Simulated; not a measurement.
# H: optics and band edges, part 2 of 3

What do the bands imply for light and for carriers? Levels are solved on a fine mesh after the ground state. Runs: cell and atoms relaxed (PAW); reference run (PAW); unstrained (PAW); all lengths changed by -0.5 % (PAW); all lengths changed by +0.5 % (PAW); z strained by -0.5 %, x and y held (PAW); z strained by +0.5 %, x and y held (PAW); equal xy, yz and zx engineering shears of -0.5 % (PAW); equal xy, yz and zx engineering shears of +0.5 % (PAW); atom 1 moved by (0.010, 0.010, 0.010) Å (PAW); atom 1 moved by (-0.010, -0.010, -0.010) Å (PAW).

DFT LDA. Earlier steps stand in the parts before.

## (4) Reference run, fine mesh, PAW

input.yaml

```yaml
crystal:
  lattice:
    - [-1.41313013102, 1.41313013102, 1.93154945129]
    - [1.41313013102, -1.41313013102, 1.93154945129]
    - [1.41313013102, 1.41313013102, -1.93154945129]
  atoms:
    - { symbol: H, position: [0.900204984193, 0.900204984193, 0.0] }
    - { symbol: H, position: [0.099795015807, 0.099795015807, 0.0] }
kpoints:
  mp_grid: { grid: [10, 10, 10] }
scf:
  occupations: { method: fixed }
hamiltonian:
  xc: lda
  pseudopotentials: { kind: paw }
output:
  forces: true
  stress: true
  eigenvalues: true
  eigenstates:
    nscf_kmesh: { grid: [16, 16, 16] }
    de_dk: true
    e_range: [-9, 17.18577513272]
  optics:
    e_range: [0, 20]
    de: 0.2
    sigma: 0.25
    bands: { spectra_wanted_up_to: 20 }
    nscf_kmesh: { grid: [16, 16, 16] }
checkpoint:
  write: ck
  write_wavefunctions: false
```

Started as:

```
> dft run input.yaml --threads 1 --pin off --max-ram 3072MiB --backend cpu --events-out ev --progress --plain --runs-dir out
```

The log of the run:

```text
Engine: dft
Pseudopotentials: kind: paw
Pseudopotential: H, paw, valence charge 1, recommended cutoff 420 eV (normal), H.paw
Functional definition: SPW92
  exchange = slater_x
  correlation = pw_c
Crystal: 2 atoms, lattice volume = 15.429 Å³
Basis set: ecut = 420 eV, 315 PW (Γ)
Bands: 5, of which v1, the nominal top of the filled ones, is band 1 counted from 1 (0 counted from 0)
Symmetry: 16 space group operations
Space group: I4/mmm (ITA 139), of the structure as read, at distance tolerance 2.5e-5 Å
k-points: 102 of 1000
Non-local potential: H, projectors of the file, l = 0: 2, l = 1: 1
PAW form: soft (Blöchl's): semilocal exchange-correlation on the pseudo side does not see the compensation charge
PAW one-centre angular grid: H, 110 points (default); XC on 64 Gauss nodes
Initial density: superposition of atomic densities (neutral atoms: chi_scale 0, normalization atom), corrected by the library's trained network
Initial wavefunctions: pseudopotential atomic-orbital guess
Functional: x = slater, c = lda
SCF iter   1: F=—  HF=-31.070807 eV  |F-HF|=—  |Δ(HF+E_count)|=         —  Δρ=8.95e-3  dr2=8.35e-3  ethr=1.77e-3  ⟨swp⟩=3.1  Hψ=3686  notcnv=0  defer=200
preconditioner: auto → none  [insulator: Δε(μ)=7.073 eV  Ē_g=18.530 eV  n_scr=0 (ndim 8)  ℏωp=13.4 eV  f_vac=0.000  ε∞_Penn≈1.5]
SCF iter   2: F=—  HF=-31.068051 eV  |F-HF|=—  |Δ(HF+E_count)|=   2.76e-3  Δρ=3.13e-3  dr2=9.81e-4  ethr=4.18e-4  ⟨swp⟩=1.0  Hψ=1326  notcnv=0  defer=30
SCF iter   3: F=—  HF=-31.067690 eV  |F-HF|=—  |Δ(HF+E_count)|=   3.60e-4  Δρ=2.17e-4  dr2=2.80e-6  ethr=4.90e-5  ⟨swp⟩=2.3  Hψ=672  notcnv=0  defer=137
SCF iter   4: F=—  HF=-31.067691 eV  |F-HF|=—  |Δ(HF+E_count)|=   8.55e-7  Δρ=4.37e-5  dr2=2.01e-7  ethr=1.40e-7  ⟨swp⟩=2.0  Hψ=612  notcnv=0
SCF iter   5: F=—  HF=-31.067691 eV  |F-HF|=—  |Δ(HF+E_count)|=   7.34e-8  Δρ=3.92e-6  dr2=1.84e-9  ethr=1.01e-8  ⟨swp⟩=1.5  Hψ=563  notcnv=0
SCF iter   6: F=-31.067691 eV  HF=-31.067691 eV  |F-HF|=9.09e-13  |Δ(HF+E_count)|=  6.28e-10  Δρ=1.29e-7  dr2=1.91e-12  ethr=1.00e-12  ⟨swp⟩=3.5  Hψ=1684  notcnv=0
SCF 1 converged in 6 iterations: F = -31.067691 eV  dr2 = 1.91e-12
NSCF: frozen V_eff on 349 k-points
Optics k sum: 0 of 349 k-points
[...]
NSCF: frozen V_eff on 1 k-points
NSCF: frozen V_eff on 1 k-points
NSCF: frozen V_eff on 349 k-points
output.optics: what the bands over the 8 summed would add to eps1, eps2 and the energy-loss function is held between a lower and an upper bound (4 Lanczos steps). eps1, eps2 and their loss function (loss_summed_bands) are given on every row as the summed bands alone make them. Along an axis, on a row where the two bounds hold the loss function to about 1 % of the greater of itself and 0.5 % of |1/eps|, its cell (loss_completed) is given, with the completed eps1 and eps2 that it is formed of (a cell that is left empty reads nan in the table and null in the record). The two bounds hold it so along every axis on all 101 rows up to 20.000 eV. The run works to bound the rows up to 20.000 eV and no higher ones: a peak of the loss function over that energy may be left empty with no warning. To have the run work for it, set output.optics.bands.spectra_wanted_up_to to a higher energy. perfect_screening_sum, loss_f_sum_n_eff and, beside carriers, perfect_screening_limit are those of loss_summed_bands: over the bounded function the two sums would run over rows that are not all bounded, and lack what the bands left out lay past the top of the energy grid. Bounded is said of the bands left out alone, which are those that the basis at basis.ecutwfc holds: it says nothing of that cutoff, of the k-point mesh, of what the sum inside its cells errs by (eps2_relative_error), of the factors of all_electron_strengths, nor of how far the SCF is converged. The bands left out are taken at the k-points, and what their mean over the points' cells stands off that by is in neither bound: the run's estimate of it, which the test of a row counts in, is 0.01 % of |eps| at the most among the values given; where the mean stood off by over 0.5 % the points' spread read 0.1 to 3 times that
SCF converged after 6 iterations
Free energy (F): -31.067691 eV
Harris-Foulkes:  -31.067691 eV  (|F-HF|=9.09e-13)
Internal energy: -31.067691 eV  (E = F + TS)
E sigma→0 (E₀):  -31.067691 eV
Fermi energy:    -6.143338 eV
--- Per-component energies (eV) ---
  E_band       = -15.732001
  E_kinetic    = 25.875533
  E_local      = -35.776571  (includes V_loc(G=0)·N_el)
  E_nonlocal   = 3.146932
  E_hartree    = 7.141222
  E_xc         = -16.847652
  E_vxc        = -21.996764  (∫ρ·V_xc dr)
  E_paw        = -0.985961  (= ΣΔE_a)
  E_vpaw       = -1.261199  (= ΣTr[D̂ρ^β])
  E_aug_tail   = -0.002369  (compensation charges beyond the density's cutoff)
  E_ewald      = -13.618825
  E_smearing   = -0.000000  (= −TS)
  E_closure    = 0.000000  (closes the sum)
  Σ components = -31.067691   (vs F -31.067691, Δ=0.00e0)
--- Forces (eV/Å), atoms counted from 1 ---
  atom   1  H     -0.00000000     0.00000000    -0.00064192
  atom   2  H      0.00000000    -0.00000000     0.00064192
  max |Σ_I F_I| component: 0.00e0 eV/Å
--- Stress (GPa, compression-positive) ---
       -0.031638       0.000000       0.000000
        0.000000      -0.031638      -0.000000
        0.000000      -0.000000      -0.016269
  P = ⅓ Tr σ = -0.0265 GPa (-0.265 kbar)
--- Band table (eV; the first three rows and the last of 102) ---
  k-point 0: bands = ["-10.9379", "10.3593", "12.8912", "21.1895", "21.1895"]
  k-point 1: bands = ["-10.6617", "9.5633", "12.1024", "19.2176", "20.2325"]
  k-point 2: bands = ["-9.8687", "7.8889", "10.5690", "16.8206", "17.6626"]
  k-point 101: bands = ["-6.1433", "1.5850", "9.4441", "12.1531", "12.1531"]
--- Fermi surface from the table of eigenstates not read: on its mesh, or on one of the eight of every second point, the electrons fill whole bands (an insulator's do; a metal wants a denser output.eigenstates.nscf_kmesh) ---
```

Wall time 6 s (1 thread of Arm Neoverse V2, shared host); peak memory 0.36 GiB.

Dielectric function (mesh 16×16×16, lines of 0.25 eV; smoothed further over energy, so single values depart from the program's file; independent particles, no excitons); n, R and the loss function are for light polarised along x:

| E (eV) | Re εxx | Im εxx | Re εzz | Im εzz | n | R | loss |
| --- | --- | --- | --- | --- | --- | --- | --- |
| 1.0 | 1.91 | 0.00 | 2.53 | 0.00 | 1.38 | 0.026 | 0.000 |
| 1.8 | 1.93 | 0.00 | 2.56 | 0.00 | 1.39 | 0.026 | 0.000 |
| 2.6 | 1.95 | 0.00 | 2.62 | 0.00 | 1.40 | 0.027 | 0.000 |
| 3.4 | 1.99 | 0.00 | 2.71 | 0.00 | 1.41 | 0.029 | 0.000 |
| 4.2 | 2.05 | 0.00 | 2.85 | 0.00 | 1.43 | 0.031 | 0.000 |
| 5.0 | 2.12 | 0.00 | 3.04 | 0.00 | 1.46 | 0.035 | 0.000 |
| 5.8 | 2.24 | 0.00 | 3.34 | 0.00 | 1.50 | 0.039 | 0.000 |
| 6.6 | 2.41 | 0.00 | 3.84 | 0.00 | 1.55 | 0.047 | 0.000 |
| 7.4 | 2.71 | 0.00 | 4.95 | 0.02 | 1.65 | 0.060 | 0.000 |
| 8.2 | 3.42 | 0.01 | 6.70 | 1.84 | 1.85 | 0.089 | 0.001 |
| 9.0 | 4.50 | 2.83 | 7.49 | 8.71 | 2.22 | 0.175 | 0.100 |
| 9.8 | 1.78 | 2.76 | -0.82 | 7.70 | 1.59 | 0.148 | 0.256 |
| 10.6 | 1.77 | 1.90 | -2.11 | 4.27 | 1.48 | 0.098 | 0.282 |
| 11.4 | 0.52 | 2.95 | -2.11 | 2.26 | 1.33 | 0.202 | 0.329 |
| 12.2 | 0.60 | 1.97 | -0.95 | 1.25 | 1.15 | 0.140 | 0.466 |
| 13.0 | 0.33 | 1.57 | -0.60 | 1.08 | 0.98 | 0.140 | 0.609 |
| 13.8 | 0.30 | 1.23 | -0.41 | 0.88 | 0.88 | 0.124 | 0.769 |
| 14.6 | 0.31 | 1.00 | -0.28 | 0.72 | 0.83 | 0.108 | 0.908 |
| 15.4 | 0.35 | 0.83 | -0.17 | 0.51 | 0.79 | 0.092 | 1.025 |
| 16.2 | 0.39 | 0.70 | -0.01 | 0.39 | 0.77 | 0.076 | 1.085 |
| 17.0 | 0.44 | 0.61 | 0.12 | 0.32 | 0.77 | 0.063 | 1.086 |
| 17.8 | 0.48 | 0.54 | 0.23 | 0.27 | 0.77 | 0.053 | 1.042 |
| 18.6 | 0.48 | 0.49 | 0.29 | 0.25 | 0.76 | 0.050 | 1.046 |
| 19.4 | 0.49 | 0.41 | 0.35 | 0.20 | 0.75 | 0.043 | 0.996 |

On the fine mesh the gap is 7.186 eV and the least direct gap 7.728 eV.

## (5) Reference run, band extrema, PAW

input.yaml

```yaml
crystal:
  lattice:
    - [-1.41313013102, 1.41313013102, 1.93154945129]
    - [1.41313013102, -1.41313013102, 1.93154945129]
    - [1.41313013102, 1.41313013102, -1.93154945129]
  atoms:
    - { symbol: H, position: [0.900204984193, 0.900204984193, 0.0] }
    - { symbol: H, position: [0.099795015807, 0.099795015807, 0.0] }
kpoints:
  mp_grid: { grid: [10, 10, 10] }
scf:
  occupations: { method: fixed }
hamiltonian:
  xc: lda
  pseudopotentials: { kind: paw }
output:
  eigenstates:
    kpoints:
      - [0.0, -0.5, 0.0]
      - [-0.001124533, -0.498875467, 0.001124533]
      - [-0.002249066, -0.497750934, 0.002249066]
      - [-0.004498133, -0.495501867, 0.004498133]
      - [0.001124533, -0.501124533, 0.001124533]
      - [0.002249066, -0.502249066, 0.002249066]
      - [0.004498133, -0.504498133, 0.004498133]
      - [0.001537078, -0.498462922, -0.001537078]
      - [0.003074156, -0.496925844, -0.003074156]
      - [0.006148313, -0.493851687, -0.006148313]
      - [0.0, -0.5, 0.00159033]
      - [0.0, -0.5, 0.00318066]
      - [0.0, -0.5, 0.006361321]
      - [0.000291713, -0.498117956, -0.000291713]
      - [0.000583427, -0.496235913, -0.000583427]
      - [0.001166853, -0.492471826, -0.001166853]
      - [0.001882044, -0.499708287, -0.000291713]
      - [0.003764087, -0.499416573, -0.000583427]
      - [0.007528174, -0.498833147, -0.001166853]
      - [0.000887433, -0.499112567, 0.000411067]
      - [0.001774865, -0.498225135, 0.000822133]
      - [0.00354973, -0.49645027, 0.001644266]
      - [-0.5, -0.5, -0.5]
      - [-0.501124533, -0.498875467, -0.498875467]
      - [-0.502249066, -0.497750934, -0.497750934]
      - [-0.504498133, -0.495501867, -0.495501867]
      - [-0.498875467, -0.501124533, -0.498875467]
      - [-0.497750934, -0.502249066, -0.497750934]
      - [-0.495501867, -0.504498133, -0.495501867]
      - [-0.498462922, -0.498462922, -0.501537078]
      - [-0.496925844, -0.496925844, -0.503074156]
      - [-0.493851687, -0.493851687, -0.506148313]
      - [-0.5, -0.5, -0.49840967]
      - [-0.5, -0.5, -0.49681934]
      - [-0.5, -0.5, -0.493638679]
      - [-0.499708287, -0.498117956, -0.500291713]
      - [-0.499416573, -0.496235913, -0.500583427]
      - [-0.498833147, -0.492471826, -0.501166853]
      - [-0.499112567, -0.499112567, -0.499588933]
      - [-0.498225135, -0.498225135, -0.499177867]
      - [-0.49645027, -0.49645027, -0.498355734]
      - [-0.501255019, -0.501255019, -0.497826803]
      - [-0.502510038, -0.502510038, -0.495653607]
      - [-0.505020076, -0.505020076, -0.491307213]
      - [-0.5, -0.5, -0.5]
      - [-0.501124533, -0.498875467, -0.498875467]
      - [-0.502249066, -0.497750934, -0.497750934]
      - [-0.504498133, -0.495501867, -0.495501867]
      - [-0.498875467, -0.501124533, -0.498875467]
      - [-0.497750934, -0.502249066, -0.497750934]
      - [-0.495501867, -0.504498133, -0.495501867]
      - [-0.498462922, -0.498462922, -0.501537078]
      - [-0.496925844, -0.496925844, -0.503074156]
      - [-0.493851687, -0.493851687, -0.506148313]
      - [-0.5, -0.5, -0.49840967]
      - [-0.5, -0.5, -0.49681934]
      - [-0.5, -0.5, -0.493638679]
      - [-0.499708287, -0.498117956, -0.500291713]
      - [-0.499416573, -0.496235913, -0.500583427]
      - [-0.498833147, -0.492471826, -0.501166853]
      - [-0.499112567, -0.499112567, -0.499588933]
      - [-0.498225135, -0.498225135, -0.499177867]
      - [-0.49645027, -0.49645027, -0.498355734]
      - [-0.501255019, -0.501255019, -0.497826803]
      - [-0.502510038, -0.502510038, -0.495653607]
      - [-0.505020076, -0.505020076, -0.491307213]
    de_dk: true
    e_range: [-3, 10.18576702291]
checkpoint:
  read: ck
  post_process_only: true
```

Started as:

```
> dft run input.yaml --threads 1 --pin off --max-ram 3072MiB --backend cpu --events-out ev --progress --plain --runs-dir out
```

The log of the run (excerpt; [...] marks lines left out):

```text
[...]
[... 3 set-up lines as earlier in the session ...]
[...]
Crystal: 2 atoms, lattice volume = 15.429 Å³
Basis set: ecut = 420 eV, 315 PW (Γ)
Bands: 5, of which v1, the nominal top of the filled ones, is band 1 counted from 1 (0 counted from 0)
[... 1 set-up line as earlier in the session ...]
[...]
post-processed at a frozen density (a non-self-consistent diagonalisation pass)
Frozen density: held to its close (this run's Kohn–Sham map moves it by 0.998 times the closing residual that it is held to, a close tighter than 2.5e-8 e/Å³ being held as that figure; up to 4 times is held)
Free energy (F): -31.067691 eV
[...]
E sigma→0 (E₀):  -31.067691 eV
Fermi energy:    -6.143338 eV
[...]
--- Band table (eV; the first three rows and the last of 102) ---
  k-point 0: bands = ["-10.9379", "10.3593", "12.8912", "21.1895", "21.1895"]
[...]
```

Run time: 0.62 s. Hardware: 1 thread of Arm Neoverse V2, shared host; peak memory 0.2 GiB.

Band extrema and masses (electron masses, negative for holes; branches count from the edge):

| side | k | valleys | level (eV) | direction | branch | mass |
| --- | --- | --- | --- | --- | --- | --- |
| conduction | N | 4 | 7.186 | 100 | 1 | 0.472 |
| conduction | N | 4 | 7.186 | 010 | 1 | 1.050 |
| conduction | N | 4 | 7.186 | 001 | 1 | 0.492 |
| conduction | N | 4 | 7.186 | 110 | 1 | 0.651 |
| conduction | N | 4 | 7.186 | 111 | 1 | 0.394 |
| conduction | M | 1 | 7.728 | 100 | 1 | 1.084 |
| conduction | M | 1 | 7.728 | 010 | 1 | 1.084 |
| conduction | M | 1 | 7.728 | 001 | 1 | 0.584 |
| conduction | M | 1 | 7.728 | 110 | 1 | 1.084 |
| conduction | M | 1 | 7.728 | 111 | 1 | 0.843 |
| valence | M | 1 | 0.000 | 100 | 1 | -9.579 |
| valence | M | 1 | 0.000 | 010 | 1 | -9.579 |
| valence | M | 1 | 0.000 | 001 | 1 | -0.487 |
| valence | M | 1 | 0.000 | 110 | 1 | -9.579 |
| valence | M | 1 | 0.000 | 111 | 1 | -1.325 |

## (6) Unstrained, PAW

input.yaml

```yaml
crystal:
  lattice:
    - [-1.41313013102, 1.41313013102, 1.93154945129]
    - [1.41313013102, -1.41313013102, 1.93154945129]
    - [1.41313013102, 1.41313013102, -1.93154945129]
  atoms:
    - { symbol: H, position: [0.900204984193, 0.900204984193, 0.0] }
    - { symbol: H, position: [0.099795015807, 0.099795015807, 0.0] }
kpoints:
  mp_grid: { grid: [10, 10, 10] }
scf:
  occupations: { method: fixed }
  convergence: { dr2_threshold: 1.0e-10 }
hamiltonian:
  xc: lda
  pseudopotentials: { kind: paw }
output:
  forces: true
  stress: true
  eigenstates:
    kpoints:
      - [0.0, 0.0, 0.0]
      - [0.5, 0.0, -0.5]
      - [0.0, 0.5, 0.0]
      - [0.5, 0.0, 0.0]
      - [0.0, 0.5, -0.5]
      - [1.5, -0.5, -0.5]
      - [-0.5, 0.5, 0.0]
      - [0.0, 0.0, -0.5]
  eigenvalues: true
```

Started as:

```
> dft run input.yaml --threads 1 --pin off --max-ram 3072MiB --backend cpu --events-out ev --progress --plain --runs-dir out
```

The log of the run (excerpt; [...] marks lines left out):

```text
[...]
[... 3 set-up lines as earlier in the session ...]
[...]
Crystal: 2 atoms, lattice volume = 15.429 Å³
Basis set: ecut = 420 eV, 315 PW (Γ)
Bands: 5, of which v1, the nominal top of the filled ones, is band 1 counted from 1 (0 counted from 0)
[... 1 set-up line as earlier in the session ...]
[...]
--- Forces (eV/Å), atoms counted from 1 ---
  atom   1  H      0.00000000     0.00000000    -0.00064192
  atom   2  H     -0.00000000     0.00000000     0.00064192
[...]
--- Stress (GPa, compression-positive) ---
       -0.031638       0.000000       0.000000
        0.000000      -0.031638       0.000000
        0.000000      -0.000000      -0.016269
  P = ⅓ Tr σ = -0.0265 GPa (-0.265 kbar)
--- Band table (eV; the first three rows and the last of 102) ---
  k-point 0: bands = ["-10.9379", "10.3593", "12.8912", "21.1895", "21.1895"]
[...]
```

Run time: 0.72 s. Hardware: 1 thread of Arm Neoverse V2, shared host; peak memory 0.23 GiB.

Gap on the 10×10×10 mesh: 7.1858 eV.

## (7) All lengths changed by -0.5 %, PAW

input.yaml: that of step 6 with these lines changed.

```diff
@@ -2,5 +2,5 @@
   lattice:
-    - [-1.41313013102, 1.41313013102, 1.93154945129]
-    - [1.41313013102, -1.41313013102, 1.93154945129]
-    - [1.41313013102, 1.41313013102, -1.93154945129]
+    - [-1.40606448037, 1.40606448037, 1.92189170404]
+    - [1.40606448037, -1.40606448037, 1.92189170404]
+    - [1.40606448037, 1.40606448037, -1.92189170404]
   atoms:
@@ -29,2 +29,4 @@
       - [0.0, 0.0, -0.5]
-  eigenvalues: true
+relax:
+  f_tol: 0.002
+  max_steps: 30
```

Started as:

```
> dft run input.yaml --threads 1 --pin off --max-ram 3072MiB --backend cpu --events-out ev --progress --plain --runs-dir out
```

The log of the run (excerpt; [...] marks lines left out):

```text
[...]
[... 3 set-up lines as earlier in the session ...]
[...]
Crystal: 2 atoms, lattice volume = 15.198 Å³
Basis set: ecut = 420 eV, 299 PW (Γ)
Bands: 5, of which v1, the nominal top of the filled ones, is band 1 counted from 1 (0 counted from 0)
[... 1 set-up line as earlier in the session ...]
[...]
--- Band table (eV; the first three rows and the last of 102) ---
  k-point 0: bands = ["-10.9649", "10.5800", "13.0665", "21.4446", "21.4446"]
[...]
--- Relaxed structure (3 steps of the walk, 3 accepted, 0 SCFs on fresh bases) ---
  F+E_penalty+E_count = -31.06761617 eV   max|allowed force component| = 7.306e-6 eV/Å
  atoms:
    - { symbol: H, position: [0.8997041069619249, 0.8997041069619249, 2.140204507060146e-36] }
    - { symbol: H, position: [0.10029589303807511, 0.10029589303807511, -2.140204507060146e-36] }
```

It took 1.4 s on 1 thread of Arm Neoverse V2, shared host; peak memory 0.25 GiB.

Gap on the 10×10×10 mesh: 7.1383 eV.

## (8) All lengths changed by +0.5 %, PAW

input.yaml: that of step 7 with these lines changed.

```diff
@@ -2,5 +2,5 @@
   lattice:
-    - [-1.40606448037, 1.40606448037, 1.92189170404]
-    - [1.40606448037, -1.40606448037, 1.92189170404]
-    - [1.40606448037, 1.40606448037, -1.92189170404]
+    - [-1.42019578168, 1.42019578168, 1.94120719855]
+    - [1.42019578168, -1.42019578168, 1.94120719855]
+    - [1.42019578168, 1.42019578168, -1.94120719855]
   atoms:
```

Started as:

```
> dft run input.yaml --threads 1 --pin off --max-ram 3072MiB --backend cpu --events-out ev --progress --plain --runs-dir out
```

The log of the run (excerpt; [...] marks lines left out):

```text
[...]
[... 3 set-up lines as earlier in the session ...]
[...]
Crystal: 2 atoms, lattice volume = 15.661 Å³
Basis set: ecut = 420 eV, 323 PW (Γ)
Bands: 5, of which v1, the nominal top of the filled ones, is band 1 counted from 1 (0 counted from 0)
[... 1 set-up line as earlier in the session ...]
[...]
--- Band table (eV; the first three rows and the last of 102) ---
  k-point 0: bands = ["-10.9112", "10.1437", "12.7202", "20.9386", "20.9386"]
[...]
--- Relaxed structure (3 steps of the walk, 3 accepted, 0 SCFs on fresh bases) ---
  F+E_penalty+E_count = -31.06757757 eV   max|allowed force component| = 1.569e-5 eV/Å
  atoms:
    - { symbol: H, position: [0.9006957140819625, 0.9006957140819625, 2.6486361747826144e-37] }
    - { symbol: H, position: [0.09930428591803749, 0.09930428591803749, -2.6486361747826144e-37] }
```

Run time: 1.5 s. Hardware: 1 thread of Arm Neoverse V2, shared host; peak memory 0.25 GiB.

Gap on the 10×10×10 mesh: 7.2313 eV.

## (9) Z strained by -0.5 %, x and y held, PAW

input.yaml: that of step 8 with these lines changed.

```diff
@@ -2,5 +2,5 @@
   lattice:
-    - [-1.42019578168, 1.42019578168, 1.94120719855]
-    - [1.42019578168, -1.42019578168, 1.94120719855]
-    - [1.42019578168, 1.42019578168, -1.94120719855]
+    - [-1.41313013102, 1.41313013102, 1.92189170404]
+    - [1.41313013102, -1.41313013102, 1.92189170404]
+    - [1.41313013102, 1.41313013102, -1.92189170404]
   atoms:
```

Started as:

```
> dft run input.yaml --threads 1 --pin off --max-ram 3072MiB --backend cpu --events-out ev --progress --plain --runs-dir out
```

The log of the run (excerpt; [...] marks lines left out):

```text
[...]
[... 3 set-up lines as earlier in the session ...]
[...]
Crystal: 2 atoms, lattice volume = 15.352 Å³
Basis set: ecut = 420 eV, 315 PW (Γ)
Bands: 5, of which v1, the nominal top of the filled ones, is band 1 counted from 1 (0 counted from 0)
[... 1 set-up line as earlier in the session ...]
[...]
--- Band table (eV; the first three rows and the last of 102) ---
  k-point 0: bands = ["-10.9468", "10.4319", "12.9443", "21.2818", "21.2818"]
[...]
--- Relaxed structure (3 steps of the walk, 3 accepted, 0 SCFs on fresh bases) ---
  F+E_penalty+E_count = -31.06767827 eV   max|allowed force component| = 6.985e-6 eV/Å
  atoms:
    - { symbol: H, position: [0.8997024441394241, 0.8997024441394241, 7.985638066997134e-37] }
    - { symbol: H, position: [0.10029755586057594, 0.10029755586057594, -7.985638066997134e-37] }
```

It took 1.4 s on 1 thread of Arm Neoverse V2, shared host; peak memory 0.24 GiB.

Gap on the 10×10×10 mesh: 7.1458 eV.

[end of part 2 of 3]
